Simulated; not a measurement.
# The nickel atom (triplet): density functionals in def2-TZVPP, part 2 of 2

Gaussian basis; def2-TZVPP, all electrons in the functionals, frozen cores in the correlation of double hybrids and RPA. The steps go on from the part before.

**12. BHLYP (unrestricted)**

Input file in.yaml:

```yaml
crystal:
  periodic: [false, false, false]
  atoms:
    - {symbol: Ni, position_ang: [0.000000, 0.000000, 0.000000]}
basis:
  gaussian: {orbitals: def2-TZVPP}
magnetization: {spin_polarized: true, initial_magnetization: 2}
hamiltonian: {xc: {name: BHLYP}}
```

Started as:

```
$ dft run in.yaml --threads 1 --pin off --events-out ev --progress --plain --max-ram 2393MiB
```

The program printed (excerpt; [...] marks lines left out):

```text
Functional definition: BHLYP
  name "BHLYP"
  cite "Becke, J. Chem. Phys. 98, 1372 (1993) doi:10.1063/1.464304"
  cite "Becke, Phys. Rev. A 38, 3098 (1988) doi:10.1103/PhysRevA.38.3098"
  cite "Lee, Yang & Parr, Phys. Rev. B 37, 785 (1988) doi:10.1103/PhysRevB.37.785"
[...]
613 factors; their error is unknown
[...]
mean field -41041.24484187 eV, -1508.2379291838 hartree, gradient 1.7e-6 eV, S^2 2.002926; 12 other end points of the search recorded, 0 dependent functions left out
reference -41041.24493959 eV, -1508.2379327748 hartree; 15, 13 occupied and 49, 51 virtual orbitals, 613 factors
Total energy: -41041.24493959 eV, -1508.2379327748 hartree
```

It took 18 s on 1 thread of AMD EPYC 7R43, shared host.

From the report: ⟨S²⟩ of the determinant 2.003 (pure triplet: 2.00).

**13. CAM-B3LYP (unrestricted)**

Edit in.yaml of step 12 so:

```diff
@@ -7,2 +7,2 @@
 magnetization: {spin_polarized: true, initial_magnetization: 2}
-hamiltonian: {xc: {name: BHLYP}}
+hamiltonian: {xc: {name: CAM-B3LYP}}
```

Same command.

The program printed (excerpt; [...] marks lines left out):

```text
Functional definition: CAM-B3LYP
  name "CAM-B3LYP"
  cite "Yanai, Tew & Handy, Chem. Phys. Lett. 393, 51 (2004) doi:10.1016/j.cplett.2004.06.011"
  cite "Iikura, Tsuneda, Yanai & Hirao, J. Chem. Phys. 115, 3540 (2001) doi:10.1063/1.1383587"
  cite "Becke, Phys. Rev. A 38, 3098 (1988) doi:10.1103/PhysRevA.38.3098"
  cite "Lee, Yang & Parr, Phys. Rev. B 37, 785 (1988) doi:10.1103/PhysRevB.37.785"
  cite "Vosko, Wilk & Nusair, Can. J. Phys. 58, 1200 (1980) doi:10.1139/p80-159"
[...]
  # Exact exchange under (alpha + beta erf(omega r))/r, Becke's under what is left of 1/r.
[...]
530 factors; their error is unknown
63 factors; integrals over basis functions are off by at most 1.9e-4 eV
[...]
mean field -41044.91628951 eV, -1508.3728523958 hartree, gradient 7.2e-6 eV, S^2 2.000417; 7 other end points of the search recorded, 0 dependent functions left out
reference -41044.91635869 eV, -1508.3728549385 hartree; 15, 13 occupied and 49, 51 virtual orbitals, 530 factors
Total energy: -41044.91635869 eV, -1508.3728549385 hartree
```

Run time: 17 s. Hardware: 1 thread of AMD EPYC 7R43, shared host.

From the report: ⟨S²⟩ of the determinant 2.000 (pure triplet: 2.00).

**14. wB97X-V (unrestricted)**

Edit in.yaml of step 13 so:

```diff
@@ -7,2 +7,2 @@
 magnetization: {spin_polarized: true, initial_magnetization: 2}
-hamiltonian: {xc: {name: CAM-B3LYP}}
+hamiltonian: {xc: {name: wB97X-V}}
```

The command is unchanged.

The program printed (excerpt; [...] marks lines left out):

```text
Functional definition: wB97X-V
  name "wB97X-V"
  cite "Mardirossian & Head-Gordon, Phys. Chem. Chem. Phys. 16, 9904 (2014) doi:10.1039/C3CP54374A"
  cite "Becke, J. Chem. Phys. 107, 8554 (1997) doi:10.1063/1.475007"
  cite "Vydrov & Van Voorhis, J. Chem. Phys. 133, 244103 (2010) doi:10.1063/1.3521275"
[...]
      + integral(e_c_pw_opposite_spin*poly(b97_u_opposite, cos0, cos1)) + vv10(b, c)
530 factors; their error is unknown
63 factors; integrals over basis functions are off by at most 7.0e-5 eV
[...]
mean field -41037.90189603 eV, -1508.1150781903 hartree, gradient 3.3e-6 eV, S^2 2.000487; 8 other end points of the search recorded, 0 dependent functions left out
reference -41037.90189796 eV, -1508.1150782611 hartree; 15, 13 occupied and 49, 51 virtual orbitals, 530 factors
Total energy: -41037.90189796 eV, -1508.1150782611 hartree
```

Run time: 30 s. Hardware: 1 thread of AMD EPYC 7R43, shared host.

From the report: ⟨S²⟩ of the determinant 2.000 (pure triplet: 2.00).

**15. wB97M-V (unrestricted)**

Edit in.yaml of step 14 so:

```diff
@@ -7,2 +7,3 @@
 magnetization: {spin_polarized: true, initial_magnetization: 2}
-hamiltonian: {xc: {name: wB97X-V}}
+hamiltonian: {xc: {name: wB97M-V}}
+output: {orbitals: {seedname: orbitals}}
```

The command is unchanged.

The program printed (excerpt; [...] marks lines left out):

```text
Functional definition: wB97M-V
  name "wB97M-V"
  cite "Mardirossian & Head-Gordon, J. Chem. Phys. 144, 214110 (2016) doi:10.1063/1.4952647"
  cite "Becke, J. Chem. Phys. 107, 8554 (1997) doi:10.1063/1.475007"
  cite "Vydrov & Van Voorhis, J. Chem. Phys. 133, 244103 (2010) doi:10.1063/1.3521275"
  # Of w^i u^j: cxij and so on, Table III.
[...]
  gx(w, u) = 1 - cx + cx01*u + cx10*w
  gss(w, u) = css00 + css04*u^4 + css10*w + css20*w^2 + css43*w^4*u^3
  gos(w, u) = cos00 + cos10*w + (cos20 + cos21*u)*w^2 + (cos60 + cos61*u)*w^6
[...]
      + integral(e_c_pw_mod_opposite_spin*gos(b97_w_opposite, b97_u_opposite)) + vv10(b, c)
530 factors; their error is unknown
63 factors; integrals over basis functions are off by at most 7.0e-5 eV
[...]
mean field -41039.95317348 eV, -1508.1904612460 hartree, gradient 9.6e-6 eV, S^2 2.002539; 4 other end points of the search recorded, 0 dependent functions left out
reference -41039.95320199 eV, -1508.1904622937 hartree; 15, 13 occupied and 49, 51 virtual orbitals, 530 factors
Total energy: -41039.95320199 eV, -1508.1904622937 hartree
```

It took 18 s on 1 thread of AMD EPYC 7R43, shared host.

From the report: ⟨S²⟩ of the determinant 2.003 (pure triplet: 2.00).

**16. HSE06 (unrestricted)**

Edit in.yaml of step 15 so:

```diff
@@ -7,3 +7,2 @@
 magnetization: {spin_polarized: true, initial_magnetization: 2}
-hamiltonian: {xc: {name: wB97M-V}}
-output: {orbitals: {seedname: orbitals}}
+hamiltonian: {xc: {name: HSE06}}
```

Launched as before.

The program printed (excerpt; [...] marks lines left out):

```text
Functional definition: HSE06
  name "HSE06"
  cite "Heyd, Scuseria & Ernzerhof, J. Chem. Phys. 118, 8207 (2003) doi:10.1063/1.1564060"
  cite "Krukau, Vydrov, Izmaylov & Scuseria, J. Chem. Phys. 125, 224106 (2006) doi:10.1063/1.2404663"
  cite "Heyd & Scuseria, J. Chem. Phys. 120, 7274 (2004) doi:10.1063/1.1668634"
  cite "Ernzerhof & Perdew, J. Chem. Phys. 109, 3313 (1998) doi:10.1063/1.476928"
  cite "Perdew, Burke & Ernzerhof, Phys. Rev. Lett. 77, 3865 (1996) doi:10.1103/PhysRevLett.77.3865"
  parent pbe
[...]
  # The whole range is PBE's own exchange, as in plane waves. The composition of these papers is wPBEh.
[...]
560 factors; their error is unknown
29 factors; integrals over basis functions are off by at most 7.5e-6 eV
[...]
mean field -41035.77082525 eV, -1508.0367627836 hartree, gradient 7.1e-6 eV, S^2 2.000381; 20 other end points of the search recorded, 0 dependent functions left out
reference -41035.77085487 eV, -1508.0367638720 hartree; 15, 13 occupied and 49, 51 virtual orbitals, 560 factors
Total energy: -41035.77085487 eV, -1508.0367638720 hartree
```

It took 28 s on 1 thread of AMD EPYC 7R43, shared host.

From the report: ⟨S²⟩ of the determinant 2.000 (pure triplet: 2.00).

**17. B2PLYP (unrestricted)**

Edit in.yaml of step 16 so:

```diff
@@ -7,2 +7,3 @@
 magnetization: {spin_polarized: true, initial_magnetization: 2}
-hamiltonian: {xc: {name: HSE06}}
+hamiltonian: {xc: {name: B2PLYP}}
+correlation: {electrons: outside_noble_gas}
```

Launched as before.

The program printed (excerpt; [...] marks lines left out):

```text
Functional definition: B2PLYP
  name "B2PLYP"
  cite "Grimme, J. Chem. Phys. 124, 034108 (2006) doi:10.1063/1.2148954"
  cite "Becke, Phys. Rev. A 38, 3098 (1988) doi:10.1103/PhysRevA.38.3098"
  cite "Lee, Yang & Parr, Phys. Rev. B 37, 785 (1988) doi:10.1103/PhysRevB.37.785"
[...]
448 factors; integrals over basis functions are off by at most 2.2e-4 eV
[...]
mean field -41031.55748994 eV, -1507.8819255666 hartree, gradient 1.9e-6 eV, S^2 2.003294; 12 other end points of the search recorded, 0 dependent functions left out
9 core orbitals not correlated: weight in the atoms' cores, before any rotation towards them, 1.000 or more for the frozen orbitals, at most 0.000 for the correlated occupied ones
reference -41031.55758218 eV, -1507.8819289564 hartree; 6, 4 occupied and 49, 51 virtual orbitals, 448 factors
second order -10.20729779 eV of doubles, -0.00000000 eV of singles
Total energy: -41034.31355258 eV, -1507.9832090006 hartree
```

Wall time 20 s (1 thread of AMD EPYC 7R43, shared host).

From the report: ⟨S²⟩ of the determinant 2.003 (pure triplet: 2.00).

**18. PBE-QIDH (unrestricted)**

Edit in.yaml of step 17 so:

```diff
@@ -7,3 +7,3 @@
 magnetization: {spin_polarized: true, initial_magnetization: 2}
-hamiltonian: {xc: {name: B2PLYP}}
+hamiltonian: {xc: {name: PBE-QIDH}}
 correlation: {electrons: outside_noble_gas}
```

The command is unchanged.

The program printed (excerpt; [...] marks lines left out):

```text
Functional definition: PBE-QIDH
  name "PBE-QIDH"
  cite "Brémond, Sancho-García, Pérez-Jiménez & Adamo, J. Chem. Phys. 141, 031101 (2014) doi:10.1063/1.4890314"
  cite "Perdew, Burke & Ernzerhof, Phys. Rev. Lett. 77, 3865 (1996) doi:10.1103/PhysRevLett.77.3865"
[...]
448 factors; integrals over basis functions are off by at most 2.2e-4 eV
[...]
mean field -41025.24950205 eV, -1507.6501112875 hartree, gradient 5.8e-6 eV, S^2 2.003924; 8 other end points of the search recorded, 0 dependent functions left out
9 core orbitals not correlated: weight in the atoms' cores, before any rotation towards them, 1.000 or more for the frozen orbitals, at most 0.000 for the correlated occupied ones
reference -41025.24950946 eV, -1507.6501115596 hartree; 6, 4 occupied and 49, 51 virtual orbitals, 448 factors
second order -9.53658503 eV of doubles, -0.00000000 eV of singles
Total energy: -41028.42837113 eV, -1507.7669325716 hartree
```

Run time: 16 s. Hardware: 1 thread of AMD EPYC 7R43, shared host.

From the report: ⟨S²⟩ of the determinant 2.004 (pure triplet: 2.00).

**19. RPA-PBE**

Input file in.yaml:

```yaml
crystal:
  periodic: [false, false, false]
  atoms:
    - {symbol: Ni, position_ang: [0.000000, 0.000000, 0.000000]}
basis:
  gaussian: {orbitals: def2-TZVPP}
magnetization: {spin_polarized: true, initial_magnetization: 2}
hamiltonian: {xc: {name: PBE}}
correlation: {method: rpa, electrons: outside_noble_gas}
```

The command is unchanged.

The program printed (excerpt; [...] marks lines left out):

```text
Functional definition: PBE
  name "PBE"
  cite "Perdew, Burke & Ernzerhof, Phys. Rev. Lett. 77, 3865 (1996) doi:10.1103/PhysRevLett.77.3865"
  parent pbe
[...]
448 factors; integrals over basis functions are off by at most 2.2e-4 eV
[...]
mean field -41035.85787248 eV, -1508.0399617102 hartree, gradient 1.9e-6 eV, S^2 2.000482; 12 other end points of the search recorded, 0 dependent functions left out
9 core orbitals not correlated: weight in the atoms' cores, before any rotation towards them, 1.000 or more for the frozen orbitals, at most 0.000 for the correlated occupied ones
reference -41000.99245558 eV, -1506.7586812718 hartree; 6, 4 occupied and 49, 51 virtual orbitals, 448 factors
Total energy: -41015.99008214 eV, -1507.3098338819 hartree
```

It took 19 s on 1 thread of AMD EPYC 7R43, shared host.

From the report: ⟨S²⟩ of the determinant 2.000 (pure triplet: 2.00).

**20. Side by side**

| functional | energy (eV) | ⟨S²⟩ | time |
| --- | --- | --- | --- |
| SPW92 | -40969.6294 | 2.000 | 8.5 s |
| PBE | -41035.8579 | 2.000 | 22 s |
| BLYP | -41045.0065 | 2.001 | 22 s |
| revPBE | -41039.8545 | 2.001 | 17 s |
| r2SCAN | -41041.7563 | 2.004 | 62 s |
| B97M-V | -41033.5802 | 2.003 | 47 s |
| PBE0 | -41035.8834 | 2.000 | 17 s |
| B3LYP | -41043.7244 | 2.000 | 21 s |
| r2SCANh | -41041.2308 | 2.004 | 71 s |
| r2SCAN0 | -41040.5645 | 2.004 | 27 s |
| BHLYP | -41041.2449 | 2.003 | 18 s |
| CAM-B3LYP | -41044.9164 | 2.000 | 17 s |
| wB97X-V | -41037.9019 | 2.000 | 30 s |
| wB97M-V | -41039.9532 | 2.003 | 18 s |
| HSE06 | -41035.7709 | 2.000 | 28 s |
| B2PLYP | -41034.3136 | 2.003 | 20 s |
| PBE-QIDH | -41028.4284 | 2.004 | 16 s |
| RPA-PBE | -41015.9901 | 2.000 | 19 s |

Orbital levels of the runs that wrote orbitals: PBE HOMO -4.01, LUMO -3.93 eV; PBE0 HOMO -5.30, LUMO -2.50 eV; wB97M-V HOMO -7.17, LUMO -1.07 eV.

**21. What came out**

The summary covers parts 1 to 2.

```
                quantity                      value
spread of total energies                    75.4 eV
       quickest, slowest  SPW92 8.5 s, r2SCANh 71 s
```

Total energies of different functionals can't be ranked; only differences within one functional count. These atomic energies are the zero for atomisation energies at the same level.
